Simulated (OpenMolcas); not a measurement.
# Pd⁵⁺ among point charges: CASSCF and CASPT2 levels and susceptibility, part 2 of 2

How does a field of 3 point charges split the states of Pd⁵⁺, and what χT follows?

OpenMolcas 26.06; ANO-RCC-VDZP, DKH2, active space 5 electrons in 5 orbitals (4d), orbitals: per spin and parity. Surroundings: 3 point charges of -0.5 e arranged as a planar triangle (D3h), 1.95 Å from the ion.

## Step 7: CASPT2: IPEA 0.25, imaginary shift 0.1 (closed shells correlated: 4s 4p)

a.inp

```
>>> COPY JOB001 $Project.JobIph
&CASPT2
Multistate=1 1
Frozen=14
IPEA=0.25
Imaginary=0.1
MaxIter=60
WThr=0.0 0.3 0.05
PrWF=0.5
NoMix
>>> COPY JOB002 $Project.JobIph
&CASPT2
Multistate=24 1 2 3 4 5 6 7 8 9 10 11 12 13 14 15 16 17 18 19 20 21 22
23 24
NoMult
Frozen=14
IPEA=0.25
Imaginary=0.1
MaxIter=60
WThr=0.0 0.3 0.05
PrWF=0.5
NoMix
>>> COPY JOB003 $Project.JobIph
&CASPT2
Multistate=75 1 2 3 4 5 6 7 8 9 10 11 12 13 14 15 16 17 18 19 20 21 22
23 24 25 26 27 28 29 30 31 32 33 34 35 36 37 38 39 40 41 42 43 44 45 46
47 48 49 50 51 52 53 54 55 56 57 58 59 60 61 62 63 64 65 66 67 68 69 70
71 72 73 74 75
NoMult
Frozen=14
IPEA=0.25
Imaginary=0.1
MaxIter=60
WThr=0.0 0.3 0.05
PrWF=0.5
NoMix
```

Command:

```sh
> OMP_NUM_THREADS=1 MOLCAS_MEM=1689 MOLCAS_PROJECT=a pymolcas a.inp > a.log
```

Log:

```text
Orbital specifications:
      -----------------------

      Symmetry species                           1
                                                 a
      Frozen orbitals                           14
      Inactive orbitals                          4
      Active orbitals                            5
      Secondary orbitals                        20
      Deleted orbitals                           0
      Number of basis functions                 43
Type of calculation                        SS-CASPT2
      Fock operator                              state-specific
      IPEA shift                                 0.25
      Real shift                                 0.00
      Imaginary shift                            0.10
      The input orbitals will be transformed to quasi-canonical
Reference energy:       -5037.9575811786
      E2 (Non-variational):      -0.2158322038
      Shift correction:          -0.0000746089
      E2 (Variational):          -0.2159068127
      Total energy:           -5038.1734879913
      Residual norm:              0.0000000228
      Reference weight:           0.96244
      Contributions to the CASPT2 correlation energy
      Active & Virtual Only:         -0.0459647085
      One Inactive Excited:          -0.1109060113
      Two Inactive Excited:          -0.0589614840
::    CASPT2 Root  1     Total energy:  -5038.17348799
Orbital specifications:
      -----------------------

      Symmetry species                           1
                                                 a
      Frozen orbitals                           14
      Inactive orbitals                          4
      Active orbitals                            5
      Secondary orbitals                        20
      Deleted orbitals                           0
      Number of basis functions                 43
Type of calculation                        SS-CASPT2
      Fock operator                              state-specific
      IPEA shift                                 0.25
      Real shift                                 0.00
      Imaginary shift                            0.10
      The input orbitals will be transformed to quasi-canonical
Reference energy:       -5037.8081963192
      E2 (Non-variational):      -0.2245402325
      Shift correction:          -0.0000797358
      E2 (Variational):          -0.2246199683
      Total energy:           -5038.0328162876
      Residual norm:              0.0000005817
      Reference weight:           0.96058
      Contributions to the CASPT2 correlation energy
      Active & Virtual Only:         -0.0460479614
      One Inactive Excited:          -0.1204706287
      Two Inactive Excited:          -0.0580216424
Reference energy:       -5037.8081932232
      E2 (Non-variational):      -0.2245454491
      Shift correction:          -0.0000797450
      E2 (Variational):          -0.2246251942
      Total energy:           -5038.0328184173
      Residual norm:              0.0000005817
      Reference weight:           0.96058
      Contributions to the CASPT2 correlation energy
      Active & Virtual Only:         -0.0460475271
      One Inactive Excited:          -0.1204762400
      Two Inactive Excited:          -0.0580216820
::    CASPT2 Root  1     Total energy:  -5038.03281629
::    CASPT2 Root  2     Total energy:  -5038.03281842
::    CASPT2 Root  3     Total energy:  -5038.03233620
::    CASPT2 Root  4     Total energy:  -5038.03240056
::    CASPT2 Root  5     Total energy:  -5038.03210706
::    CASPT2 Root  6     Total energy:  -5038.03210709
::    CASPT2 Root  7     Total energy:  -5038.03146972
::    CASPT2 Root  8     Total energy:  -5038.03166506
::    CASPT2 Root  9     Total energy:  -5038.03167368
::    CASPT2 Root 10     Total energy:  -5038.01707448
::    CASPT2 Root 11     Total energy:  -5038.01707442
::    CASPT2 Root 12     Total energy:  -5038.01395127
::    CASPT2 Root 13     Total energy:  -5038.00597196
::    CASPT2 Root 14     Total energy:  -5038.00606835
::    CASPT2 Root 15     Total energy:  -5038.00316793
::    CASPT2 Root 16     Total energy:  -5038.00071069
::    CASPT2 Root 17     Total energy:  -5038.00071084
::    CASPT2 Root 18     Total energy:  -5037.94272575
::    CASPT2 Root 19     Total energy:  -5037.94117620
::    CASPT2 Root 20     Total energy:  -5037.94117614
::    CASPT2 Root 21     Total energy:  -5037.94083568
::    CASPT2 Root 22     Total energy:  -5037.94083445
::    CASPT2 Root 23     Total energy:  -5037.94035915
::    CASPT2 Root 24     Total energy:  -5037.94027552
Orbital specifications:
      -----------------------

      Symmetry species                           1
                                                 a
      Frozen orbitals                           14
      Inactive orbitals                          4
      Active orbitals                            5
      Secondary orbitals                        20
      Deleted orbitals                           0
      Number of basis functions                 43
Type of calculation                        SS-CASPT2
      Fock operator                              state-specific
      IPEA shift                                 0.25
      Real shift                                 0.00
      Imaginary shift                            0.10
      The input orbitals will be transformed to quasi-canonical
Reference energy:       -5037.7423459389
      E2 (Non-variational):      -0.2234710872
      Shift correction:          -0.0000786255
      E2 (Variational):          -0.2235497127
      Total energy:           -5037.9658956516
      Residual norm:              0.0000003169
      Reference weight:           0.96091
      Contributions to the CASPT2 correlation energy
      Active & Virtual Only:         -0.0411688208
      One Inactive Excited:          -0.1302401773
      Two Inactive Excited:          -0.0520620891
Reference energy:       -5037.7423459386
      E2 (Non-variational):      -0.2233717496
      Shift correction:          -0.0000785169
      E2 (Variational):          -0.2234502665
      Total energy:           -5037.9657962051
      Residual norm:              0.0000003167
      Reference weight:           0.96094
      Contributions to the CASPT2 correlation energy
      Active & Virtual Only:         -0.0411599066
      One Inactive Excited:          -0.1301553916
      Two Inactive Excited:          -0.0520564514
::    CASPT2 Root  1     Total energy:  -5037.96589565
::    CASPT2 Root  2     Total energy:  -5037.96579621
::    CASPT2 Root  3     Total energy:  -5037.96624102
::    CASPT2 Root  4     Total energy:  -5037.96623805
::    CASPT2 Root  5     Total energy:  -5037.96551772
::    CASPT2 Root  6     Total energy:  -5037.96563807
::    CASPT2 Root  7     Total energy:  -5037.96563918
::    CASPT2 Root  8     Total energy:  -5037.96576420
::    CASPT2 Root  9     Total energy:  -5037.96577061
::    CASPT2 Root 10     Total energy:  -5037.96577886
::    CASPT2 Root 11     Total energy:  -5037.96577886
::    CASPT2 Root 12     Total energy:  -5037.96695200
::    CASPT2 Root 13     Total energy:  -5037.96695190
::    CASPT2 Root 14     Total energy:  -5037.94949171
::    CASPT2 Root 15     Total energy:  -5037.94959013
::    CASPT2 Root 16     Total energy:  -5037.94988497
::    CASPT2 Root 17     Total energy:  -5037.94988499
::    CASPT2 Root 18     Total energy:  -5037.95005617
::    CASPT2 Root 19     Total energy:  -5037.94520829
::    CASPT2 Root 20     Total energy:  -5037.94520976
::    CASPT2 Root 21     Total energy:  -5037.94203619
::    CASPT2 Root 22     Total energy:  -5037.94192252
::    CASPT2 Root 23     Total energy:  -5037.94192253
::    CASPT2 Root 24     Total energy:  -5037.93942804
::    CASPT2 Root 25     Total energy:  -5037.93944654
::    CASPT2 Root 26     Total energy:  -5037.92941901
::    CASPT2 Root 27     Total energy:  -5037.92941829
::    CASPT2 Root 28     Total energy:  -5037.92848303
::    CASPT2 Root 29     Total energy:  -5037.92848276
::    CASPT2 Root 30     Total energy:  -5037.92810843
```

This run: 7.4 s of run time, 1 thread of Arm Neoverse V2, shared host.

SS-CASPT2: lowest energy less the reference's lowest, -0.2159 hartree; reference weights 0.954 to 0.962.

States without spin-orbit coupling:

| state | degeneracy | E (cm-1) | free-ion L (%) |
| --- | --- | --- | --- |
| 6A1 | 1 | 0 | S (100) |
| 4A1 | 1 | 30873 | G (99) |
| 4A2 | 1 | 30874 | G (99) |
| 4E | 2 | 30972 | G (99) |
| 4E | 2 | 31030 | G (99) |
| 4E | 2 | 31126 | G (100) |
| 4A1 | 1 | 31169 | G (100) |
| 4E | 2 | 34329 | P (75) |
| 4A2 | 1 | 35014 | P (100) |
| 4E | 2 | 36755 | D (98) |
| 4A1 | 1 | 37381 | D (100) |
| 4E | 2 | 37920 | D (75) |
| doublet | 2 | 45329 | I (100) |
| 2E | 2 | 45486 | I (99) |
| 2E | 2 | 45572 | I (99) |
| 2E | 2 | 45587 | I (100) |
| 2E | 2 | 45589 | I (99) |
| doublet | 2 | 45618 | I (99) |
| 2A1 | 1 | 45644 | I (100) |
| 2A1 | 1 | 49038 | D (100) |
| 2E | 2 | 49075 | D (98) |
| 2E | 2 | 49151 | D (77) |
| 2A2 | 1 | 50101 | F (98) |
| 2A1 | 1 | 50102 | F (98) |

With spin-orbit coupling:

```
E (cm-1)  Degeneracy  Label  2S+1                g
       0           2   E1/2     6   2.00 5.99 5.99
       3           2   E3/2     6   0.00 0.00 5.99
       9           2   E1/2     6   0.00 0.00 9.98
   29960           2   E1/2     4   0.39 2.45 2.45
   30010           2   E3/2     4   0.00 0.00 1.09
   30520           2   E1/2     4   0.00 0.00 2.82
   30620           2   E1/2     4   1.11 4.38 4.38
   30690           2   E3/2     4   0.00 0.00 2.45
   30700           2   E1/2     4   0.00 0.00 3.91
   30900           2   E1/2     4   0.01 0.01 7.75
   31010           2   E3/2     4  0.00 0.00 11.15
   31030           2   E1/2     4   0.00 0.00 5.86
   31050           2   E3/2     4   0.00 0.00 3.33
   31060           2   E1/2     4   0.52 3.07 3.07
   31170           2   E1/2     4   0.00 0.00 6.68
   31200           2   E1/2     4  0.00 0.00 13.96
   31230           2   E1/2     4   2.21 4.87 4.87
   31310           2   E1/2     4   0.00 0.00 7.71
   31330           2   E3/2     4   0.00 0.00 5.52
   31380           2   E1/2     4   0.00 0.00 9.62
   31540           2   E3/2     4  0.00 0.00 10.82
   31780           2   E1/2     4   1.89 4.20 4.20
   32290           2   E3/2     4   0.00 0.00 4.19
   32500           2   E1/2     4   1.62 3.25 3.25
```

Powder χT (cm³ K/mol): 3.75 at 2 K, 4.16 at 5 K, 4.29 at 10 K, 4.34 at 20 K, 4.35 at 50 K, 4.36 at 100 K, 4.36 at 150 K, 4.36 at 200 K, 4.36 at 250 K, 4.36 at 300 K.

## Step 8: The methods side by side

A. CASSCF
B. SS-CASPT2, IPEA 0.25, imaginary shift 0.1 (closed shells correlated: 4s 4p)

| method | ground state | first gap with spin-orbit (cm-1) | χT at 300 K |
| --- | --- | --- | --- |
| A | 6A1 | 1.7 | 4.36 |
| B | 6A1 | 3.0 | 4.36 |

## Step 9: Results

What follows sums up all 2 parts.

| quantity | value |
| --- | --- |
| method | SS-CASPT2, IPEA 0.25, imaginary shift 0.1 (closed shells correlated: 4s 4p) |
| spin-free ground state | 6A1, 1-fold in its orbital part |
| lowest level | 2-fold E1/2, g = 2.00, 5.99, 5.99 |
| next level | 3.0 cm⁻¹ |
| χT at 300 K | 4.36 cm³ K/mol |
| effective moment at 300 K | 5.90 μB |

Cost by method:

| method | time of its own steps | time with the reference |
| --- | --- | --- |
| A. CASSCF | 21 s | 21 s |
| B. SS-CASPT2, IPEA 0.25, imaginary shift 0.1, +4s 4p | 7.4 s | 28 s |

Times are of one thread on a shared host.

The spin-free ground state (6A1) comes to 100 % from free-ion S terms and keeps the highest spin of the shell. χT at 300 K is 4.36, against 4.39 cm³ K/mol for the spin alone, as a half-filled shell (L = 0) has no orbital moment. An active space of the d shell alone favours high spin; real ions in strong fields can be low spin. CASPT2 does not keep the components of a term degenerate, and the means are used. The field of point charges can differ much from that of real complexes. With metal d orbitals alone active, the gaps between spin states are rough; where two lie within a few thousand cm-1, their order is open. Point charges carry no covalency, so the field is a model and not that of real ligands.
